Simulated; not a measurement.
# Si with one N guest: a line through a two-coordinate scan, part 2 of 2

Aim: follow the energy of Si with one N guest (9 atoms in the cell) along one coordinate, place of N9 along a2, with the other held at place of N9 along a1 = 0.1.

DFT LDA, scalar-relativistic, plane waves, PAW.

### 7 Grid point (1/10, 4/10) of the map's two axes

The input, input.yaml:

```yaml
crystal:
  lattice:
    - [4.6579848274, 2.689288794, 1.8598059153]
    - [-4.6579848274, 2.689288794, 1.8598059153]
    - [0.0, -5.378577588, 1.8598059153]
  atoms:
    - { symbol: Si, position: [0.0230623328, 0.721416578, 0.5253456073] }
    - { symbol: Si, position: [0.9769376672, 0.278583422, 0.4746543927] }
    - { symbol: Si, position: [0.7155045384, 0.7155045384, 0.7155045384] }
    - { symbol: Si, position: [0.278583422, 0.4746543927, 0.9769376672] }
    - { symbol: Si, position: [0.4746543927, 0.9769376672, 0.278583422] }
    - { symbol: Si, position: [0.721416578, 0.5253456073, 0.0230623328] }
    - { symbol: Si, position: [0.2844954616, 0.2844954616, 0.2844954616] }
    - { symbol: Si, position: [0.5253456073, 0.0230623328, 0.721416578] }
    - { symbol: "N", position: [0.321416578, 0.4253456073, -0.4769376672] }
basis:
  ecutwfc: 420
kpoints:
  mp_grid: { grid: [6, 6, 6] }
hamiltonian:
  xc: lda
  pseudopotentials: { kind: paw, paw: { folder: soft_1 } }
scf:
  occupations: { method: gaussian, width: 0.15 }
output:
  forces: true
  stress: true
  eigenvalues: true
  write_density: true
  write_potential: true
  elf: true
  volumetric_format: npy
```

Started as:

```bash
$ dft run input.yaml --threads 4 --pin off --max-ram 8192MiB --backend cpu --events-out ev --progress --plain --runs-dir out
```

What it wrote, shortened:

```text
[...]
SCF converged after 8 iterations
Free energy (F): -5231.896617 eV
[...]
E sigma→0 (E₀):  -5231.883535 eV
Entropy (-TS):   -0.026163 eV (-2.907 meV/atom)
Fermi energy:    8.260323 eV
[...]
--- Forces (eV/Å), atoms counted from 1 ---
  atom   1  Si    -0.66695196    -0.07172568    -0.50424976
  atom   2  Si    -1.54783271    -2.05137486     0.50577590
  atom   3  Si    -0.74210795    -1.00863784     1.89599750
  atom   4  Si    -0.20728036    -0.54967316     0.10366101
  atom   5  Si     0.27742789     0.01389125    -0.83126188
  atom   6  Si     0.28876265    -0.33482986     0.25922557
  atom   7  Si    20.48468572    33.71714549   -32.84340355
  atom   8  Si    -0.23600758     0.17462973     0.68069090
[...]
--- Stress (GPa, compression-positive) ---
       18.722569      21.427886     -17.468067
       21.427886      36.936761     -31.496663
      -17.468068     -31.496665      31.968538
  P = ⅓ Tr σ = 29.2093 GPa (292.093 kbar)
--- Band table (eV; the first three rows and the last of 112) ---
  k-point 0: bands = ["-10.7897", "-3.6924", "-2.7546", "-0.6276", "-0.1150", "0.5997", "0.6518", "1.0547", "2.2163", "2.4949", "3.0474", "3.6140", "4.0608", "5.1250", "5.2644", "6.1033", "6.8969", "7.6614", "8.8117", "9.2761", "10.4434", "10.8227", "11.7254", "12.6177", "12.7053", [...]
[...]
```

Wall time 14 s (4 threads of Arm Neoverse V2, shared host); peak memory 0.6 GiB.

Density in a lattice plane of the grid's cell (edges 5.69 and 5.69 Å, at 0.523 of the third edge), which holds Si and N.

Ten even steps from '0' (0.06 e/Å³) to '9' (4.04 e/Å³):
```
000000000001100000000000
000000000000000000000000
000000000000000000000000
000000000000000000000000
000000000000000000000000
000000000000000000000000
000000000000000000000000
110000000110000000000000
110000012221100000000001
110001357652100000000001
110112689962100000000001
000124799842000000000000
000123677421000000000000
000112232100000000000000
000000100000000000000000
000000000000000000000000
000000000000000000000000
000000000000000000000000
000000000000110000000000
000000000001110000000000
```
Columns run along the first of these edges and rows up along the second, over one cell in 24 and 20 even steps from the bottom left corner. Atoms in the plane (fractional): Si at (0.02, 0.72), N at (0.32, 0.43).

ELF in the same plane.

Ten even steps from '0' (0.05) to '9' (0.93):
```
445555666789987531000013
666778777777775421001245
556788876556654321123566
334688875444444334456765
444578643222334456778763
444565310001234568888743
445652000112234578988643
788631134554444578877656
998522578877544567655679
997436776677644454434689
974468730377632222124789
632588512687421111124677
212588767885210001124553
322577788752101111245433
322445665310112233456544
543222221001244444567655
653100000024567655566777
642100001357888765445666
321100123579999864323344
222222345789999752101112
```
Columns run along the first of these edges and rows up along the second, over one cell in 24 and 20 even steps from the bottom left corner. Atoms in the plane (fractional): Si at (0.02, 0.72), N at (0.32, 0.43).

Both are smooth fields of the valence electrons: close to the nuclei they are not physical.

Outside the cores ELF peaks at 0.95 on the Si–Si line, 1.1 Å from Si; 0.89 beside N, off the lines to its neighbours, 0.6 Å from N.

### 8 The run at (1/10, 5/10) of the map's two axes

Edit input.yaml of step 7 so:

```diff
@@ -14,3 +14,3 @@
     - { symbol: Si, position: [0.5253456073, 0.0230623328, 0.721416578] }
-    - { symbol: "N", position: [0.321416578, 0.4253456073, -0.4769376672] }
+    - { symbol: "N", position: [0.221416578, 0.4253456073, -0.5769376672] }
 basis:
```

Started as:

```bash
$ dft run input.yaml --threads 4 --pin off --max-ram 8192MiB --backend cpu --events-out ev --progress --plain --runs-dir out
```

What it wrote, shortened:

```text
[...]
SCF converged after 8 iterations
Free energy (F): -5228.066781 eV
[...]
E sigma→0 (E₀):  -5228.048580 eV
Entropy (-TS):   -0.036401 eV (-4.045 meV/atom)
Fermi energy:    8.248452 eV
[...]
--- Forces (eV/Å), atoms counted from 1 ---
  atom   1  Si    -1.19743761     0.00639616     0.27020592
  atom   2  Si    -2.97733886    -7.38618607    -1.79480365
  atom   3  Si     0.20735229     0.18382066     1.92949393
  atom   4  Si     0.13925805     0.45601995    -0.27175999
  atom   5  Si     0.18564634     0.00887902    -0.31745211
  atom   6  Si     0.07406268     0.16031046    -0.13103753
  atom   7  Si    52.51345684    32.41624579   -22.43067625
  atom   8  Si    -0.23339421     0.02120798     0.46051444
[...]
--- Stress (GPa, compression-positive) ---
       64.129737      40.910128     -22.763228
       40.910125      36.068770     -10.565161
      -22.763228     -10.565163      13.596765
  P = ⅓ Tr σ = 37.9318 GPa (379.318 kbar)
--- Band table (eV; the first three rows and the last of 112) ---
  k-point 0: bands = ["-10.8912", "-3.7979", "-2.4811", "-0.6769", "-0.1103", "0.3912", "0.6808", "1.0626", "2.0542", "2.4829", "3.0410", "3.3700", "3.9816", "4.6795", "5.2886", "5.7366", "7.2627", "7.9537", "8.7516", "9.7911", "10.1594", "10.4112", "11.8213", "12.4121", "12.8446", [...]
[...]
```

It took 13 s on 4 threads of Arm Neoverse V2, shared host; peak memory 0.6 GiB.

### 9 The run at (1/10, 6/10) of the map's two axes

Edit input.yaml of step 8 so:

```diff
@@ -14,3 +14,3 @@
     - { symbol: Si, position: [0.5253456073, 0.0230623328, 0.721416578] }
-    - { symbol: "N", position: [0.221416578, 0.4253456073, -0.5769376672] }
+    - { symbol: "N", position: [0.121416578, 0.4253456073, -0.6769376672] }
 basis:
```

Started as:

```bash
$ dft run input.yaml --threads 4 --pin off --max-ram 8192MiB --backend cpu --events-out ev --progress --plain --runs-dir out
```

What it wrote, shortened:

```text
[...]
SCF converged after 8 iterations
Free energy (F): -5237.528661 eV
[...]
E sigma→0 (E₀):  -5237.507637 eV
Entropy (-TS):   -0.042048 eV (-4.672 meV/atom)
Fermi energy:    8.156610 eV
[...]
--- Forces (eV/Å), atoms counted from 1 ---
  atom   1  Si    -0.10670406     1.12657287     0.36412585
  atom   2  Si    -0.27551147    -5.70512030    -1.33731071
  atom   3  Si     0.47703822    -0.26951890     0.86223441
  atom   4  Si    -0.04377128     1.30586665    -0.33907254
  atom   5  Si     0.15430601     0.03375495    -0.06940961
  atom   6  Si    -0.09150227     0.37149889    -0.08338781
  atom   7  Si    13.72777209     4.34874357     0.26160746
  atom   8  Si    -0.26576569     0.01794228     0.33406282
[...]
--- Stress (GPa, compression-positive) ---
       26.047868       7.188468       1.658930
        7.188468      15.163421       1.958361
        1.658930       1.958361       2.482769
  P = ⅓ Tr σ = 14.5647 GPa (145.647 kbar)
--- Band table (eV; the first three rows and the last of 112) ---
  k-point 0: bands = ["-10.2620", "-3.7006", "-2.2200", "-0.5306", "0.1972", "0.4467", "0.9501", "1.2892", "2.1546", "2.4207", "3.2011", "3.5480", "3.7648", "5.0685", "5.2663", "6.4828", "7.1141", "7.7562", "8.1363", "9.6781", "10.3908", "11.2690", "11.7533", "12.3868", "12.7429", [...]
[...]
```

Wall time 14 s (4 threads of Arm Neoverse V2, shared host); peak memory 0.61 GiB.

### 10 Grid point (1/10, 7/10) of the map's two axes

Edit input.yaml of step 9 so:

```diff
@@ -14,3 +14,3 @@
     - { symbol: Si, position: [0.5253456073, 0.0230623328, 0.721416578] }
-    - { symbol: "N", position: [0.121416578, 0.4253456073, -0.6769376672] }
+    - { symbol: "N", position: [0.021416578, 0.4253456073, -0.7769376672] }
 basis:
```

Started as:

```bash
$ dft run input.yaml --threads 4 --pin off --max-ram 8192MiB --backend cpu --events-out ev --progress --plain --runs-dir out
```

What it wrote, shortened:

```text
Warning: <dir> the record states the generating functional pbe (its physics header spells it `PBE`), which answers neither for hamiltonian.xc's functional nor for the lda family's — results may be inconsistent (PPs are generated against a specific XC)
[...]
Warning: RAYON_NUM_THREADS=4 ignored (pool sized by the plan → 4); use --threads N
[...]
Pseudopotentials: kind: paw
Pseudopotential: Si, paw, valence charge 4, recommended cutoff 420 eV (normal), <dir>
Pseudopotential: N, paw, valence charge 5, recommended cutoff 420 eV (normal), <dir>
Functional definition: SPW92
[...]
Crystal: 9 atoms, lattice volume = 139.783 Å³
Basis set: ecut = 420 eV, 2737 PW (Γ)
Bands: 28, of which v1, the nominal top of the filled ones, is band 19 counted from 1 (18 counted from 0)
Symmetry: 1 space group operations
Space group: P1 (ITA 1), of the structure as read, at distance tolerance 5.2e-5 Å
k-points: 112 of 216 (time reversal used)
[...]
SCF iter   1: F=—  HF=-5240.519961 eV  |F-HF|=—  |Δ(HF+E_count)|=         —  Δρ=4.78e-2  dr2=4.31e0  ethr=3.10e-3  ⟨swp⟩=7.6  Hψ=19459  notcnv=0
[...]
SCF iter   7: F=-5239.404837 eV  HF=-5239.404837 eV  |F-HF|=1.58e-8  |Δ(HF+E_count)|=   1.28e-7  Δρ=4.77e-6  dr2=4.48e-8  ethr=2.70e-10  ⟨swp⟩=17.5  Hψ=26933  notcnv=0
[...]
SCF converged after 7 iterations
Free energy (F): -5239.404837 eV
[...]
E sigma→0 (E₀):  -5239.386349 eV
Entropy (-TS):   -0.036977 eV (-4.109 meV/atom)
Fermi energy:    8.357692 eV
[...]
--- Forces (eV/Å), atoms counted from 1 ---
  atom   1  Si    -0.22680014     0.95889593     0.81549498
  atom   2  Si     0.48886459    -0.38355023    -1.09136379
  atom   3  Si     0.04235274    -0.23269418     0.00995575
  atom   4  Si    -0.37795356     0.07975429     0.09540920
  atom   5  Si     0.34208361     0.21287300    -0.03372609
  atom   6  Si     0.74095485     0.26376402    -0.11653799
  atom   7  Si     0.14727467     0.14778422     0.21294631
  atom   8  Si    -0.49768015    -0.14465752    -0.15738189
[...]
--- Stress (GPa, compression-positive) ---
        2.034433       0.618793       0.061145
        0.618793       3.519254       1.768682
        0.061145       1.768682       4.371234
  P = ⅓ Tr σ = 3.3083 GPa (33.083 kbar)
--- Band table (eV; the first three rows and the last of 112) ---
[... band rows left out ...]
[...]
```

It took 12 s on 4 threads of Arm Neoverse V2, shared host; peak memory 0.61 GiB.

### 11 The line in numbers

The summary covers parts 1 to 2.

| place of N9 along a2 | step | energy (eV) | slope (eV per unit fraction) | pressure (GPa) | largest force on an atom (eV/Å) |
| --- | --- | --- | --- | --- | --- |
| 0.2 | 3 | 2.3 | −76 | 14.4 | 14 |
| 0.3 | 4 | 0.6 | 16 | 10.9 | 7 |
| 0.4 | 7 | 7.5 | 112 | 29.2 | 51 |
| 0.5 | 8 | 11.3 | −74 | 37.9 | 66 |
| 0.6 | 9 | 1.9 | −60 | 14.6 | 14 |
| 0.7 | 10 | 0.0 | 0 | 3.3 | 1 |
| 0.8 | – | 1.2 | 61 | 10.2 | 12 |

Energies count from the lowest point of the line. Rows without a step come from runs not printed here or follow by symmetry. Slopes come from the forces (and the stress, where the cell changes), not from differences of energies.

| run | outcome |
| --- | --- |
| step 5, run with occupations.method fixed, width left out (against step 4) | refused |

In words: The lowest point of the line is at 0.7. The line crosses 2 dips; the next, at 0.3, lies 0.6 eV higher. The highest point computed, at 0.5, lies 11.3 eV above the lowest. This is one cut through a surface in two coordinates; the map's lowest point lies off it. The host is rigid and the atom is kept to this plane, so wells and barriers of the map are not those of diffusion. Spin polarisation is off in the runs that give these values; a magnetic solution could lie lower. Where forces pass 15 eV/Å atoms stand far too close, the PAW spheres overlap strongly and those numbers are rough.
